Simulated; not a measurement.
# InBi (P4/nmm): relaxation of cell and ions in Python

What cell does InBi (P4/nmm) relax to? A script is to give a relaxation of cell and ions; the system is InBi (P4/nmm).

The COD entry's cell or inner coordinates are ideal or old and differ from later refinements, so a difference from it is no clean test against experiment.

All numbers are computed with an electronic-structure code, driven from Python. Level of theory: DFT LDA, plane waves, PAW.

**What was measured.**

From “A topological material in the III-V family: heteroepitaxial InBi on InAs”, 2018, arxiv:1806.03061, for a bulk crystal of InBi: lattice constant a 5.01 Å.

“Extremely large magnetoresistance induced by hidden three-dimensional Dirac bands in nonmagnetic semimetal InBi”, 2018, arxiv:1811.09383 reports, for a bulk crystal of InBi: lattice constant c 4.776 Å.

How close the calculation comes is told below.

### 1 Starting point

Symmetry: P4/nmm, No. 129, tetragonal system. The conventional cell has a = 4.959 Å, b = 4.959 Å, c = 4.840 Å, α = 90.00°, β = 90.00°, γ = 90.00°. In (site symmetry -4m2) is surrounded by 4 Bi at 3.12 Å and 4 In at 3.51 Å. Bi (site symmetry 4mm) is surrounded by 4 In at 3.12 Å.

The script holds or builds the structure itself.

### 2 The code

run_vcrelax.py

```python
"""Cell relaxation of InBi."""

import dft
from ase import Atoms
from ase.data import atomic_numbers
from ase.io import write
import numpy as np
import spglib

def edges_and_angles(cell):
    cell = np.asarray(cell)
    a, b, c = np.linalg.norm(cell, axis=1)
    cosines = cell[1] @ cell[2] / (b * c), cell[0] @ cell[2] / (a * c), cell[0] @ cell[1] / (a * b)
    return (a, b, c, *np.degrees(np.arccos(cosines)))

lattice = dft.Lattice.of(
    (4.9589, 0.0, 0.0),
    (0.0, 4.9589, 0.0),
    (0.0, 0.0, 4.8396),
)
sites = [
    ("In", (0.0, 0.0, 0.0)),
    ("In", (0.5, 0.5, 0.0)),
    ("Bi", (0.0, 0.5, 0.3918)),
    ("Bi", (0.5, 0.0, 0.6082)),
]
inbi = dft.Crystal(lattice=lattice)
for symbol, position in sites:
    inbi = inbi.atom(symbol, position)

# every cell quantity that the symmetry leaves free
base = (
    inbi.calculation()
    .occupations("fermi_dirac", width=100 * dft.meV)
    .scf(tolerance=1e-08)
    .functional(dft.Functional.LDA)
    .kpoints(6, 6, 6)
    .relax(force_tolerance=0.02, max_steps=60, cell=True, stress_tolerance=0.05)
)
steps = []


def follow(event):
    if event["event"] != "relax_step":
        return
    row = event["data"]
    steps.append(row)
    print(f"step {row['step']:3d}  E = {row['lagrangian_ev']:.5f} eV  largest force component = {row['allowed_force_max_ev_ang']:.4f} eV/A  P = {row['pressure_gpa']:.3f} GPa")


outcome = base.session().plan(threads=1).execute(on_event=follow)
rep = outcome.report

first, last = steps[0], steps[-1]
symbols = [site.symbol for site in outcome.lattice.sites]
print(f"energy gained {first['lagrangian_ev'] - last['lagrangian_ev']:.4f} eV in {len(steps) - 1} steps")
for label, vectors in (("before", first["cell_ang"]), ("after", outcome.lattice.cell_ang)):
    print(label, "a b c (A) {:.4f} {:.4f} {:.4f}  angles {:.2f} {:.2f} {:.2f}".format(*edges_and_angles(vectors)), f" V = {abs(np.linalg.det(vectors)):.3f} A^3")
print("final stress xx yy zz (GPa, compression positive):", np.round(np.diag(rep["stress_gpa"]), 3) + 0.0)

fractions = [site.position_frac for site in outcome.lattice.sites]
numbers = [atomic_numbers[s] for s in symbols]
for tolerance in (1e-3, 1e-2, 1e-1):
    print(f"space group at {tolerance} A:", spglib.get_spacegroup((outcome.lattice.cell_ang, fractions, numbers), symprec=tolerance))

relaxed = Atoms(symbols, positions=[site.position_ang for site in outcome.lattice.sites], cell=outcome.lattice.cell_ang, pbc=True)
write("relaxed.cif", relaxed, format="cif")

change = np.array(last["positions_ang"]) @ np.linalg.inv(last["cell_ang"]) - np.array(first["positions_ang"]) @ np.linalg.inv(first["cell_ang"])
moved = np.linalg.norm(change @ np.array(last["cell_ang"]), axis=1)
print("displacement within the cell, strain taken out (A):", " ".join(f"{s}:{d:.3f}" for s, d in zip(symbols, moved)))

energy = rep["free_energy_ev"]
print("F of the InBi cell: {:.6f} eV = {:.6f} Ry = {:.6f} Ha".format(energy, energy / 13.605693, energy / 27.211386))
print("Fermi level {:.4f} eV, {} k-points, {} symmetry operations".format(rep["fermi_energy_ev"], rep["n_kpoints"], rep["n_symmetry_ops"]))

spg_cell = (outcome.lattice.cell_ang, [s.position_frac for s in outcome.lattice.sites], [atomic_numbers[s.symbol] for s in outcome.lattice.sites])
# the group found depends on the tolerance
for tolerance in (1e-5, 1e-3, 1e-1):
    print(f"symprec {tolerance:g} A: {spglib.get_spacegroup(spg_cell, symprec=tolerance)}")
print("operations used by the run:", rep["n_symmetry_ops"])
```

### 3 The input behind the calls

The package turns the script's settings into the engine's input:

```yaml
crystal:
  lattice:
    - [4.9589, 0.0, 0.0]
    - [0.0, 4.9589, 0.0]
    - [0.0, 0.0, 4.8396]
  atoms:
    - { symbol: In, position: [0.0, 0.0, 0.0] }
    - { symbol: In, position: [0.5, 0.5, 0.0] }
    - { symbol: Bi, position: [0.0, 0.5, 0.3918] }
    - { symbol: Bi, position: [0.5, 0.0, 0.6082] }
kpoints:
  mp_grid:
    grid: [6, 6, 6]
hamiltonian:
  xc: lda
scf:
  convergence:
    dr2_threshold: 1.0e-08
  occupations:
    method: fermi_dirac
    width: 0.1
relax:
  f_tol: 0.02
  max_steps: 60
  cell:
    stress_tol: 0.05
```

### 4 Launch

Run with:

```bash
python run_vcrelax.py
```

What it wrote:

```text
DeckWarning: basis.ecutwfc = 420 eV, auto-derived from the records' recommended cutoffs: set by In (normal level)
DeckWarning: relax.cell: scf.convergence.dr2_threshold = 1e-8 eV is looser than the 4e-10 eV advised for a relaxation that steers and ends on the stress (1e-10 eV for each atom of the cell: 4). What an SCF threshold leaves in a stress goes as its square root, [...]
step   1  E = -35086.10357 eV  largest force component = 0.0908 eV/A  P = -2.287 GPa
step   2  E = -35086.14097 eV  largest force component = 0.0868 eV/A  P = 0.959 GPa
step   3  E = -35086.14660 eV  largest force component = 0.0019 eV/A  P = -0.079 GPa
step   4  E = -35086.14669 eV  largest force component = 0.0024 eV/A  P = 0.000 GPa
step   5  E = -35086.14586 eV  largest force component = 0.0024 eV/A  P = 0.000 GPa
energy gained 0.0423 eV in 4 steps
before a b c (A) 4.9589 4.9589 4.8396  angles 90.00 90.00 90.00  V = 119.009 A^3
after a b c (A) 4.8620 4.8620 4.8012  angles 90.00 90.00 90.00  V = 113.494 A^3
final stress xx yy zz (GPa, compression positive): [-0.004 -0.004  0.009]
space group at 0.001 A: P4/nmm (129)
space group at 0.01 A: P4/nmm (129)
space group at 0.1 A: P4/nmm (129)
displacement within the cell, strain taken out (A): In:0.000 In:0.000 Bi:0.007 Bi:0.007
F of the InBi cell: -35086.145858 eV = -2578.784179 Ry = -1289.392090 Ha
Fermi level 10.6704 eV, 40 k-points, 16 symmetry operations
symprec 1e-05 A: P4/nmm (129)
symprec 0.001 A: P4/nmm (129)
symprec 0.1 A: P4/nmm (129)
operations used by the run: 16
```

(Warnings from the package without file and line, shortened.)

Wall time 49 s (1 thread of Arm Neoverse V1, shared host); peak memory 0.56 GiB.

It wrote relaxed.cif:

```cif
data_image0
_chemical_formula_structural       In2Bi2
_chemical_formula_sum              "In2 Bi2"
_cell_length_a       4.861957240002203
_cell_length_b       4.861957240002203
_cell_length_c       4.801200272558294
_cell_angle_alpha    90.0
_cell_angle_beta     90.0
_cell_angle_gamma    90.0

_space_group_name_H-M_alt    "P 1"
_space_group_IT_number       1

loop_
  _space_group_symop_operation_xyz
  'x, y, z'

loop_
  _atom_site_type_symbol
  _atom_site_label
  _atom_site_symmetry_multiplicity
  _atom_site_fract_x
  _atom_site_fract_y
  _atom_site_fract_z
  _atom_site_occupancy
  In  In1       1.0  0.0  0.0  0.0  1.0000
  In  In2       1.0  0.5  0.5  0.0  1.0000
  Bi  Bi1       1.0  7.282096121571446e-36  0.5  0.3933460380570472  1.0000
  Bi  Bi2       1.0  0.5  2.7307860455893e-36  0.6066539619429526  1.0000
```

### 5 What the engine kept of the run

The report of the run holds:

```csv
item,value
SCF cycles in all,28
k-points solved,40
plane waves,2189
bands,34
valence electrons,56
free energy (eV),-35086.14586
Fermi level (eV),10.670
"lowest empty less highest filled level on the mesh, by band count (eV)",-1.808
pressure (GPa; positive when compressed),0.00
```

### 6 Path of the relaxation

Step by step:

| step | energy from step 1 (eV/cell) | largest force component (eV/Å) | pressure (GPa) | volume (Å³) |
| --- | --- | --- | --- | --- |
| 1 | 0.0000 | 0.0908 | -2.29 | 119.01 |
| 2 | -0.0374 | 0.0868 | 0.96 | 111.73 |
| 3 | -0.0430 | 0.0019 | -0.08 | 113.66 |
| 4 | -0.0431 | 0.0024 | 0.00 | 113.49 |
| 5 | -0.0423 | 0.0024 | 0.00 | 113.49 |

Step 1 is the start. Step 5 repeats the geometry before it on a plane-wave basis chosen anew for that cell, so its energy need not be comparable with the rows above.

|  | before | after | change |
| --- | --- | --- | --- |
| a (Å) | 4.959 | 4.862 | -2.0 % |
| b (Å) | 4.959 | 4.862 | -2.0 % |
| c (Å) | 4.840 | 4.801 | -0.8 % |
| volume (Å³/atom) | 29.75 | 28.37 | -4.6 % |
| shortest distance (Å) | 3.121 | 3.078 | -1.4 % |
| space group (0.01 Å) | P4/nmm | P4/nmm | same |

Forces and stress were held to the start's 16 operations: a distortion of lower symmetry was not tested.

### 7 Summary of results

| quantity | value |
| --- | --- |
| free energy | -35086.1459 eV (-8771.5365 eV/atom) |
| moves of the relaxation | 3 |
| energy gained (ahead of the last change of basis) | 10.8 meV/atom |
| last largest force component | 0.0024 eV/Å |
| relaxed conventional cell | a = 4.862 Å, b = 4.862 Å, c = 4.801 Å, α = 90.00°, β = 90.00°, γ = 90.00° |
| space group at the end | P4/nmm |

Measured lattice constant a of InBi: 5.01 Å (quoted in “A topological material in the III-V family: heteroepitaxial InBi on InAs”, 2018, arxiv:1806.03061). This calculation gives 4.862 Å (-3.0 %). Measured lattice constant c of InBi: 4.776 Å (“Extremely large magnetoresistance induced by hidden three-dimensional Dirac bands in nonmagnetic semimetal InBi”, 2018, arxiv:1811.09383). This calculation gives 4.801 Å (+0.5 %). That is the cell relaxed with LDA, without thermal expansion or zero-point motion. Over 3 moves the cell shrank by 4.6 % in volume, and the space group stayed P4/nmm. For a metal this k-point mesh is coarse: on a finer one energies can move by several to tens of meV an atom and pressures by half a GPa or more, differences at one mesh by less. The zero of the levels is a convention of the potentials, so an absolute Fermi energy is no work function. Energies along a relaxation are free energies. Rows at an unchanged volume are solved on a plane-wave basis chosen afresh for that cell, so the energy jumps there and such rows are no steps of the walk. Of the deposited cell: the entry's cell lengths or inner coordinates differ somewhat from later room-temperature determinations. Spin-orbit coupling, which matters for elements this heavy, is left out.
